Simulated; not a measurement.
# Ti2Al3Ni: properties of a relaxed candidate, part 3 of 4

Aim: for this structure of Ti2Al3Ni, compute bands, density of states and charges, tighten the relaxation, compute its phonons and get its elastic tensor.

DFT PBE, scalar-relativistic, plane waves, PAW. Earlier steps stand in the parts before.

## Step 7: Zone-centre modes

The input, input.yaml:

```yaml
crystal:
  lattice:
    - [2.8449469854, 0.0, 0.0]
    - [0.0, 2.8449469854, 0.0]
    - [0.0, 0.0, 11.0172575132]
  atoms:
    - { symbol: Ti, position: [0.5, 0.5, 0.3161616241] }
    - { symbol: Ti, position: [0.5, 0.5, 0.6838383759] }
    - { symbol: Al, position: [0.0, 0.0, 0.1345125181] }
    - { symbol: Al, position: [0.0, 0.0, 0.5] }
    - { symbol: Al, position: [0.0, 0.0, 0.8654874819] }
    - { symbol: Ni, position: [0.5, 0.5, 0.0] }
basis:
  ecutwfc: 420
kpoints:
  mp_grid: { grid: [14, 14, 4] }
hamiltonian:
  xc: pbe
scf:
  occupations: { method: fermi_dirac, width: 0.15 }
output:
  eigenvalues: true
phonons:
  method: dfpt
  eigenvectors: true
```

Launch:

```sh
> dft run input.yaml --threads 1 --pin off --max-ram 2560MiB --backend cpu --events-out ev --progress --plain --runs-dir out
```

What it wrote:

```text
Warning: RAYON_NUM_THREADS=1 ignored (pool sized by the plan → 1); use --threads N
band count auto-derived: 33 (N_el = 51.0; filled up to band 26; 32 by the electrons, moments and atoms)
zone centre: on kpoints.mp_grid the ground state, and the responses unless they are solved on pairs of k-points, stand on 192 of the mesh's 784 k-points, reduced under 4 symmetry operations, with k and −k counted as one. Each operation leaves every solved displacement unchanged or reverses it
Engine: dft, x86_64-unknown-linux-gnu
Pseudopotentials: kind: paw
Pseudopotential: Ti, paw, valence charge 12, recommended cutoff 420 eV (normal), Ti.paw
Pseudopotential: Al, paw, valence charge 3, recommended cutoff 420 eV (normal), Al.paw
Pseudopotential: Ni, paw, valence charge 18, recommended cutoff 420 eV (normal), Ni.paw
Functional definition: PBE
  parameter kappa = 0.804
  parameter beta = 0.06672455060314922
  exchange = pbe_x(kappa = kappa, mu = beta*pi^2/3)
  correlation = pbe_c(beta = beta)
Crystal: 6 atoms, lattice volume = 89.171 Å³
Basis set: ecut = 420 eV, 1745 PW (Γ), exchange–correlation on 40×40×150 points (8 copies of the dense FFT grid, shifted against one another)
Bands: 33, of which v1, the nominal top of the filled ones, is band 26 counted from 1 (25 counted from 0)
Symmetry: 16 space group operations
k-points: 192 of 784 (irreducible under 4 space group operations, time reversal used)
Non-local potential: Ti, projectors of the file, l = 0: 3, l = 1: 2, l = 2: 3, l = 3: 1
Non-local potential: Al, projectors of the file, l = 0: 2, l = 1: 2, l = 2: 1
Non-local potential: Ni, projectors of the file, l = 0: 3, l = 1: 2, l = 2: 3, l = 3: 1
PAW form: soft (Blöchl's): semilocal exchange-correlation on the pseudo side does not see the compensation charge
PAW one-centre angular grid: Ti, 590 points (default); XC on 64 Gauss nodes
PAW one-centre angular grid: Al, 110 points (default); XC on 64 Gauss nodes
PAW one-centre angular grid: Ni, 590 points (default); XC on 64 Gauss nodes
Initial density: superposition of atomic densities (neutral atoms: chi_scale 0, normalization atom), corrected by the library's trained network
Initial wavefunctions: pseudopotential atomic-orbital guess
Functional: x = pbe(κ = 0.804, μ = 0.2195149727645171), c = pbe(β = 0.06672455060314922)
SCF iter   1: F=—  HF=-12454.728354 eV  |F-HF|=—  |Δ(HF+E_count)|=         —  Δρ=1.09e-2  dr2=4.13e-1  ethr=1.77e-3  ⟨swp⟩=6.7  Hψ=26699  notcnv=0
preconditioner: auto → Kerker (q_TF=auto, 2.486 Å⁻¹)  [metal: Δε(μ)=0.017 eV  Ē_g=4.578 eV  σ=0.150 eV  W_gap=0.03  n_scr=28 (ndim 8)  ℏωp=20.4 eV  f_vac=0.000  D(μ)=3.90/eV (n_scr^D=36)]
SCF iter   2: F=—  HF=-12454.718107 eV  |F-HF|=—  |Δ(HF+E_count)|=   1.02e-2  Δρ=5.43e-3  dr2=1.42e-1  ethr=8.10e-4  ⟨swp⟩=1.0  Hψ=7872  notcnv=0
SCF iter   3: F=—  HF=-12454.712603 eV  |F-HF|=—  |Δ(HF+E_count)|=   5.50e-3  Δρ=7.65e-4  dr2=6.35e-3  ethr=2.78e-4  ⟨swp⟩=1.0  Hψ=6336  notcnv=0
SCF iter   4: F=—  HF=-12454.712227 eV  |F-HF|=—  |Δ(HF+E_count)|=   3.76e-4  Δρ=1.94e-4  dr2=1.94e-4  ethr=1.24e-5  ⟨swp⟩=1.0  Hψ=6351  notcnv=0
SCF iter   5: F=—  HF=-12454.712205 eV  |F-HF|=—  |Δ(HF+E_count)|=   2.24e-5  Δρ=1.29e-4  dr2=1.66e-5  ethr=3.79e-7  ⟨swp⟩=2.1  Hψ=8634  notcnv=0
SCF iter   6: F=—  HF=-12454.712201 eV  |F-HF|=—  |Δ(HF+E_count)|=   3.84e-6  Δρ=1.18e-4  dr2=1.25e-5  ethr=3.25e-8  ⟨swp⟩=2.0  Hψ=10894  notcnv=0
SCF iter   7: F=—  HF=-12454.712204 eV  |F-HF|=—  |Δ(HF+E_count)|=   3.64e-6  Δρ=2.78e-5  dr2=7.03e-7  ethr=2.44e-8  ⟨swp⟩=2.1  Hψ=7291  notcnv=0
SCF iter   8: F=—  HF=-12454.712200 eV  |F-HF|=—  |Δ(HF+E_count)|=   4.53e-6  Δρ=6.33e-6  dr2=5.86e-8  ethr=1.38e-9  ⟨swp⟩=1.3  Hψ=6396  notcnv=0
SCF iter   9: F=—  HF=-12454.712200 eV  |F-HF|=—  |Δ(HF+E_count)|=   3.41e-9  Δρ=1.47e-6  dr2=1.39e-9  ethr=1.15e-10  ⟨swp⟩=1.0  Hψ=6343  notcnv=0
SCF iter  10: F=—  HF=-12454.712200 eV  |F-HF|=—  |Δ(HF+E_count)|=  2.91e-10  Δρ=2.54e-7  dr2=3.88e-11  ethr=2.72e-12  ⟨swp⟩=2.0  Hψ=11379  notcnv=0
SCF iter  11: F=—  HF=-12454.712200 eV  |F-HF|=—  |Δ(HF+E_count)|=  3.64e-12  Δρ=9.22e-8  dr2=1.22e-11  ethr=1.00e-12  ⟨swp⟩=5.2  Hψ=26191  notcnv=0
SCF iter  12: F=-12454.712200 eV  HF=-12454.712200 eV  |F-HF|=9.09e-12  |Δ(HF+E_count)|=  1.82e-12  Δρ=1.43e-8  dr2=1.61e-13  ethr=1.00e-12  ⟨swp⟩=4.0  Hψ=22399  notcnv=0
SCF 1 converged in 12 iterations: F = -12454.712200 eV  dr2 = 1.61e-13
DFPT response loops at Γ: preconditioner auto → Kerker (q_TF=auto, 2.486 Å⁻¹) (partly filled bands, converged f_vac=0.000); β = 1.00, the filter's whole step (`scf.mixing.beta` (0.50) is not read by the response loops under this deck's `scf.mixing.preconditioner`; to damp them name `kerker` or `kerker_dos`, under which they read `scf.mixing.beta`, and type it under 1.00, their step now; both keys bind the ground state too); Broyden in place of MSR1
SCF converged after 12 iterations
Free energy (F): -12454.712200 eV
Harris-Foulkes:  -12454.712200 eV  (|F-HF|=9.09e-12)
Internal energy: -12454.419749 eV  (E = F + TS)
E sigma→0 (E₀):  -12454.565974 eV
Entropy (-TS):   -0.292451 eV (-48.742 meV/atom)
Fermi energy:    11.760314 eV
--- Per-component energies (eV) ---
  E_band       = -689.773112
  E_kinetic    = 903.410228
  E_local      = -7833.709832  (includes V_loc(G=0)·N_el)
  E_nonlocal   = 685.909403
  E_hartree    = 3441.785924
  E_xc         = -401.546593
  E_vxc        = -443.569776  (∫ρ·V_xc dr)
  E_paw        = -5131.337173  (= ΣΔE_a)
  E_vpaw       = -885.385689  (= ΣTr[D̂ρ^β])
  E_aug_tail   = 0.000725  (compensation charges beyond the density's cutoff)
  E_ewald      = -4118.932431
  E_smearing   = -0.292451  (= −TS)
  E_closure    = -0.000000  (closes the sum)
  Σ components = -12454.712200   (vs F -12454.712200, Δ=0.00e0)
--- Band table (eV; the first three rows and the last of 192) ---
  k-point 0: bands = ["-91.5497", "-51.9823", "-51.9380", "-51.9380", "-44.8694", "-44.8691", "-21.2781", "-21.2693", "-20.8557", "-20.8557", "-20.8554", "-20.8554", "1.5816", "3.3506", "3.7111", "6.9183", "7.6216", "8.7725", "9.3177", "9.8952", "9.8952", "10.3535", "10.9378", "11.0209", "11.5449", "12.0318", "13.3412", "13.5371", "13.5371", "13.7459", "13.7459", "14.9618", "14.9692"]
  k-point 1: bands = ["-91.5497", "-51.9823", "-51.9380", "-51.9380", "-44.8694", "-44.8691", "-21.2781", "-21.2693", "-20.8557", "-20.8557", "-20.8554", "-20.8554", "1.5980", "3.1087", "4.0545", "6.4244", "8.1168", "8.7726", "9.3101", "9.8952", "9.8952", "10.3535", "10.9345", "11.0242", "11.2816", "12.1713", "13.3073", "13.5472", "13.5472", "13.7343", "13.7343", "14.9618", "14.9693"]
  k-point 2: bands = ["-91.5497", "-51.9823", "-51.9380", "-51.9380", "-44.8694", "-44.8691", "-21.2781", "-21.2693", "-20.8557", "-20.8557", "-20.8554", "-20.8554", "1.6154", "2.9709", "4.3262", "6.0656", "8.4688", "8.7726", "9.2959", "9.8952", "9.8952", "10.3535", "10.9315", "11.0273", "11.0522", "12.2588", "13.2743", "13.5587", "13.5587", "13.7213", "13.7213", "14.9617", "14.9693"]
  k-point 191: bands = ["-91.5463", "-51.9778", "-51.9618", "-51.9618", "-44.7643", "-44.7641", "-21.2385", "-21.2385", "-21.2378", "-21.2378", "-21.1694", "-21.1639", "7.0748", "8.2914", "8.2914", "8.6367", "9.0655", "9.4556", "9.5201", "9.5201", "9.9064", "9.9064", "10.8484", "11.5541", "11.9890", "11.9890", "12.3176", "12.3176", "12.7220", "13.7108", "14.1960", "14.5420", "15.0658"]
--- Phonons (Γ-DFPT): 8 representative perturbations + reference, on 192 of 784 k-points (Σ response iterations 29) ---
  k mesh reduced under 4 symmetry operations, with k and −k counted as one. Each operation leaves every solved displacement unchanged or reverses it
  ASR residual: 4.388e-3 → 0.000e0 eV/Å²; symmetrization residual: 7.123e-6 eV/Å²
  ASR residual per site (eV/Å²): 4.39e-3 4.39e-3 1.01e-4 1.07e-4 1.01e-4 8.83e-4
  Γ frequencies (cm⁻¹): 0.00 0.00 0.00 134.30 134.30 148.52 148.52 149.46 161.27 238.01 238.01 255.97 255.97 275.46 275.46 291.95 302.71 319.55
  non-analytic LO–TO correction: not included (Born effective charges unavailable; polar crystals: no LO–TO splitting at Γ)
```

It took 16 min on 1 thread of Intel Xeon at 2.50GHz (Skylake/Cascade Lake), shared host; peak memory 1.9 GiB.

Optical levels at the zone centre, without the three acoustic modes (i: imaginary):

```csv
cm⁻¹,modes
134,2
149,2
149,1
161,1
238,2
256,2
275,2
292,1
303,1
320,1
```

Displacements in the lowest optical mode (134 cm⁻¹), eigenvector over the root of the mass, scaled so that the longest move is 1. It is one member of a degenerate level, so its direction within the level is arbitrary.

```csv
atom,x,y,z
Ti1,0.03,-0.58,0.00
Ti2,0.03,-0.58,0.00
Al3,-0.03,0.43,0.00
Al4,0.06,-0.98,0.00
Al5,-0.03,0.43,0.00
Ni6,-0.06,1.00,0.00
```

Displacements in the highest mode (320 cm⁻¹), eigenvector over the root of the mass, scaled so that the longest move is 1.

```
atom     x     y      z
 Ti1  0.00  0.00   0.24
 Ti2  0.00  0.00  -0.24
 Al3  0.00  0.00  -1.00
 Al4  0.00  0.00   0.00
 Al5  0.00  0.00   1.00
 Ni6  0.00  0.00   0.00
```

(Continued in part 4 of 4.)
